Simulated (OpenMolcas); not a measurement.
# Ir²⁺ among point charges: CASSCF and CASPT2 levels and susceptibility, part 2 of 2

Aim: the splitting of the states of Ir²⁺ in the field of 6 point charges, its lowest levels with spin-orbit coupling and its magnetic susceptibility.

OpenMolcas 26.06; ANO-RCC-VDZP, DKH2, active space 7 electrons in 5 orbitals (5d), orbitals: per spin and parity. Surroundings: 6 point charges of -0.98 e arranged as an octahedron (Oh), 2.14 Å from the ion. The steps go on from the part before.

## Step 6: CASPT2: IPEA 0.25, imaginary shift 0.1 (closed shells correlated: 5s 5p)

The input, a.inp:

```
>>> COPY JOB001 $Project.JobIph
&CASPT2
Multistate=10 1 2 3 4 5 6 7 8 9 10
NoMult
Frozen=14 16
IPEA=0.25
Imaginary=0.1
MaxIter=60
WThr=0.0 0.3 0.05
PrWF=0.5
NoMix
>>> COPY JOB002 $Project.JobIph
&CASPT2
Multistate=40 1 2 3 4 5 6 7 8 9 10 11 12 13 14 15 16 17 18 19 20 21 22
23 24 25 26 27 28 29 30 31 32 33 34 35 36 37 38 39 40
NoMult
Frozen=14 16
IPEA=0.25
Imaginary=0.1
MaxIter=60
WThr=0.0 0.3 0.05
PrWF=0.5
NoMix
```

On the command line:

```sh
> OMP_NUM_THREADS=1 MOLCAS_MEM=1689 MOLCAS_PROJECT=a pymolcas a.inp > a.log
```

Output:

```text
Orbital specifications:
      -----------------------

      Symmetry species                           1   2
                                                ag  au
      Frozen orbitals                           14  16
      Inactive orbitals                          1   3
      Active orbitals                            5   0
      Secondary orbitals                         7  13
      Deleted orbitals                           0   0
      Number of basis functions                 27  32
Type of calculation                        SS-CASPT2
      Fock operator                              state-specific
      IPEA shift                                 0.25
      Real shift                                 0.00
      Imaginary shift                            0.10
      The input orbitals will be transformed to quasi-canonical
Reference energy:      -17812.7158297054
      E2 (Non-variational):      -0.2562563738
      Shift correction:          -0.0001965593
      E2 (Variational):          -0.2564529331
      Total energy:          -17812.9722826384
      Residual norm:              0.0000001356
      Reference weight:           0.94049
      Contributions to the CASPT2 correlation energy
      Active & Virtual Only:         -0.1123900811
      One Inactive Excited:          -0.1041538425
      Two Inactive Excited:          -0.0397124503
Reference energy:      -17812.7158297053
      E2 (Non-variational):      -0.2562870955
      Shift correction:          -0.0001977837
      E2 (Variational):          -0.2564848793
      Total energy:          -17812.9723145846
      Residual norm:              0.0000001370
      Reference weight:           0.94044
      Contributions to the CASPT2 correlation energy
      Active & Virtual Only:         -0.1124200159
      One Inactive Excited:          -0.1041538538
      Two Inactive Excited:          -0.0397132258
::    CASPT2 Root  1     Total energy: -17812.97228264
::    CASPT2 Root  2     Total energy: -17812.97231458
::    CASPT2 Root  3     Total energy: -17812.97234153
::    CASPT2 Root  4     Total energy: -17812.94656316
::    CASPT2 Root  5     Total energy: -17812.94705440
::    CASPT2 Root  6     Total energy: -17812.94705556
::    CASPT2 Root  7     Total energy: -17812.91693845
::    CASPT2 Root  8     Total energy: -17812.90597572
::    CASPT2 Root  9     Total energy: -17812.90586521
::    CASPT2 Root 10     Total energy: -17812.90602604
Orbital specifications:
      -----------------------

      Symmetry species                           1   2
                                                ag  au
      Frozen orbitals                           14  16
      Inactive orbitals                          1   3
      Active orbitals                            5   0
      Secondary orbitals                         7  13
      Deleted orbitals                           0   0
      Number of basis functions                 27  32
Type of calculation                        SS-CASPT2
      Fock operator                              state-specific
      IPEA shift                                 0.25
      Real shift                                 0.00
      Imaginary shift                            0.10
      The input orbitals will be transformed to quasi-canonical
Reference energy:      -17812.6686633848
      E2 (Non-variational):      -0.2614217084
      Shift correction:          -0.0001915164
      E2 (Variational):          -0.2616132248
      Total energy:          -17812.9302766096
      Residual norm:              0.0000004108
      Reference weight:           0.93972
      Contributions to the CASPT2 correlation energy
      Active & Virtual Only:         -0.1160725488
      One Inactive Excited:          -0.1043594082
      Two Inactive Excited:          -0.0409897514
Reference energy:      -17812.6686633848
      E2 (Non-variational):      -0.2613973347
      Shift correction:          -0.0001911486
      E2 (Variational):          -0.2615884832
      Total energy:          -17812.9302518680
      Residual norm:              0.0000003934
      Reference weight:           0.93974
      Contributions to the CASPT2 correlation energy
      Active & Virtual Only:         -0.1160642018
      One Inactive Excited:          -0.1043439765
      Two Inactive Excited:          -0.0409891563
::    CASPT2 Root  1     Total energy: -17812.93027661
::    CASPT2 Root  2     Total energy: -17812.93025187
::    CASPT2 Root  3     Total energy: -17812.91249113
::    CASPT2 Root  4     Total energy: -17812.91249569
::    CASPT2 Root  5     Total energy: -17812.91251299
::    CASPT2 Root  6     Total energy: -17812.91194000
::    CASPT2 Root  7     Total energy: -17812.91238986
::    CASPT2 Root  8     Total energy: -17812.91234733
::    CASPT2 Root  9     Total energy: -17812.89578954
::    CASPT2 Root 10     Total energy: -17812.89941540
::    CASPT2 Root 11     Total energy: -17812.89949650
::    CASPT2 Root 12     Total energy: -17812.89947764
::    CASPT2 Root 13     Total energy: -17812.88277295
::    CASPT2 Root 14     Total energy: -17812.88272060
::    CASPT2 Root 15     Total energy: -17812.88269315
::    CASPT2 Root 16     Total energy: -17812.87938573
::    CASPT2 Root 17     Total energy: -17812.87947276
::    CASPT2 Root 18     Total energy: -17812.87935315
::    CASPT2 Root 19     Total energy: -17812.87472350
::    CASPT2 Root 20     Total energy: -17812.87514837
::    CASPT2 Root 21     Total energy: -17812.86631113
::    CASPT2 Root 22     Total energy: -17812.86637133
::    CASPT2 Root 23     Total energy: -17812.86623991
::    CASPT2 Root 24     Total energy: -17812.85888341
::    CASPT2 Root 25     Total energy: -17812.85895953
::    CASPT2 Root 26     Total energy: -17812.85888194
::    CASPT2 Root 27     Total energy: -17812.85973741
::    CASPT2 Root 28     Total energy: -17812.86016006
::    CASPT2 Root 29     Total energy: -17812.83789230
::    CASPT2 Root 30     Total energy: -17812.83785422
```

This run: 4.1 s of run time, 1 thread of Arm Neoverse V1, shared host.

SS-CASPT2: lowest energy less the reference's lowest, -0.2565 hartree; reference weights 0.931 to 0.943.

States without spin-orbit coupling:

| state | degeneracy | E (cm-1) | free-ion L (%) |
| --- | --- | --- | --- |
| 4T1 | 3 | 0 | F (98) |
| 4T2 | 3 | 5579 | F (100) |
| 2E | 2 | 9229 | G (55) |
| 4A2 | 1 | 12153 | F (100) |
| 2T1 | 3 | 13127 | G (65) |
| 2T2 | 3 | 13188 | G (81) |
| 4T1 | 3 | 14564 | P (98) |
| 2T1 | 3 | 15989 | P (67) |
| 2A1 | 1 | 16795 | G (100) |
| 2T2 | 3 | 19661 | H (68) |
| 2T1 | 3 | 20391 | H (75) |
| 2E | 2 | 21372 | H (61) |
| 2T2 | 3 | 23266 | D (71) |
| 2E | 2 | 24661 | D (47) |
| 2T1 | 3 | 24889 | H (61) |
| 2T2 | 3 | 29507 | F (96) |
| 2T1 | 3 | 30934 | F (90) |
| 2A2 | 1 | 31081 | F (100) |
| 2E | 2 | 45796 | D (100) |
| 2T2 | 3 | 46341 | D (95) |

With spin-orbit coupling:

| E (cm-1) | Degeneracy | Label | 2S+1 | g |
| --- | --- | --- | --- | --- |
| 0 | 2 | Γ6 | 4 | 4.89 4.89 4.89 |
| 900 | 4 | Γ8 | 4 |  |
| 2900 | 4 | Γ8 | 4 |  |
| 8480 | 2 | Γ7 | 4 | 0.72 0.72 0.72 |
| 9600 | 4 | Γ8 | 4 |  |
| 11600 | 2 | Γ6 | 4 | 2.91 2.91 2.91 |
| 11650 | 4 | Γ8 | 4 |  |
| 12730 | 2 | Γ7 | 4 | 0.59 0.59 0.59 |
| 14270 | 4 | Γ8 | 4 |  |
| 16040 | 4 | Γ8 | 2 |  |
| 17570 | 4 | Γ8 | 2 |  |
| 17800 | 2 | Γ7 | 4 | 2.04 2.04 2.04 |
| 19020 | 4 | Γ8 | 4 |  |
| 19790 | 2 | Γ6 | 2 | 2.17 2.17 2.17 |
| 20160 | 4 | Γ8 | 4 |  |
| 21660 | 2 | Γ6 | 2 | 0.42 0.42 0.42 |
| 22860 | 2 | Γ6 | 2 | 0.15 0.15 0.15 |
| 23220 | 4 | Γ8 | 2 |  |
| 23410 | 2 | Γ7 | 2 | 0.20 0.20 0.20 |
| 25460 | 4 | Γ8 | 2 |  |
| 26320 | 2 | Γ7 | 2 | 1.55 1.55 1.55 |
| 26370 | 4 | Γ8 | 2 |  |
| 27260 | 2 | Γ6 | 2 | 2.49 2.49 2.49 |
| 29640 | 4 | Γ8 | 2 |  |

Powder χT (cm³ K/mol): 2.26 at 2 K, 2.27 at 5 K, 2.29 at 10 K, 2.33 at 20 K, 2.46 at 50 K, 2.67 at 100 K, 2.89 at 150 K, 3.10 at 200 K, 3.30 at 250 K, 3.48 at 300 K.

A ligand-field fit to the states below 45000 cm-1 gives 10Dq = 6020 cm-1, B = 679 cm-1 and C = 3114 cm-1 (C/B = 4.58), with a deviation of 351 cm-1.

## Step 7: The methods side by side

A. CASSCF
B. SS-CASPT2, IPEA 0.25, imaginary shift 0.1 (closed shells correlated: 5s 5p)

| method | ground state | first state of that spin (cm-1) | first gap with spin-orbit (cm-1) | χT at 300 K |
| --- | --- | --- | --- | --- |
| A | 4T1 | 4T2 5088 | 858.6 | 3.56 |
| B | 4T1 | 4T2 5579 | 895.4 | 3.48 |

## Step 8: Outcome

The summary covers parts 1 to 2.

| quantity | value |
| --- | --- |
| method | SS-CASPT2, IPEA 0.25, imaginary shift 0.1 (closed shells correlated: 5s 5p) |
| spin-free ground state | 4T1, 3-fold in its orbital part |
| first state of the same spin within the active space | 4T2 at 5580 cm⁻¹ |
| lowest level | 2-fold Γ6, g = 4.89, 4.89, 4.89 |
| next level | 895.4 cm⁻¹ |
| χT at 300 K | 3.48 cm³ K/mol |
| effective moment at 300 K | 5.28 μB |

Cost by method:

| method | time of its own steps | time with the reference |
| --- | --- | --- |
| A. CASSCF | 10 s | 10 s |
| B. SS-CASPT2, IPEA 0.25, imaginary shift 0.1, +5s 5p | 4.1 s | 14 s |

Times are of one thread on a shared host.

The spin-free ground state (4T1) comes to 98 % from free-ion F terms and keeps the highest spin of the shell. χT at 300 K is 3.48, against 1.88 cm³ K/mol for the spin alone, so orbital moment adds to it. An active space of the d shell alone favours high spin; real ions in strong fields can be low spin. A ligand-field fit to the states below 45000 cm-1 gives 10Dq = 6020 cm-1, B = 679 cm-1 and C = 3114 cm-1 (C/B = 4.58), with a deviation of 351 cm-1. CASPT2 does not keep the components of a term degenerate, and the means are used. The field of point charges can differ much from that of real complexes. With metal d orbitals alone active, the gaps between spin states are rough; where two lie within a few thousand cm-1, their order is open. Point charges carry no covalency, so the field is a model and not that of real ligands.
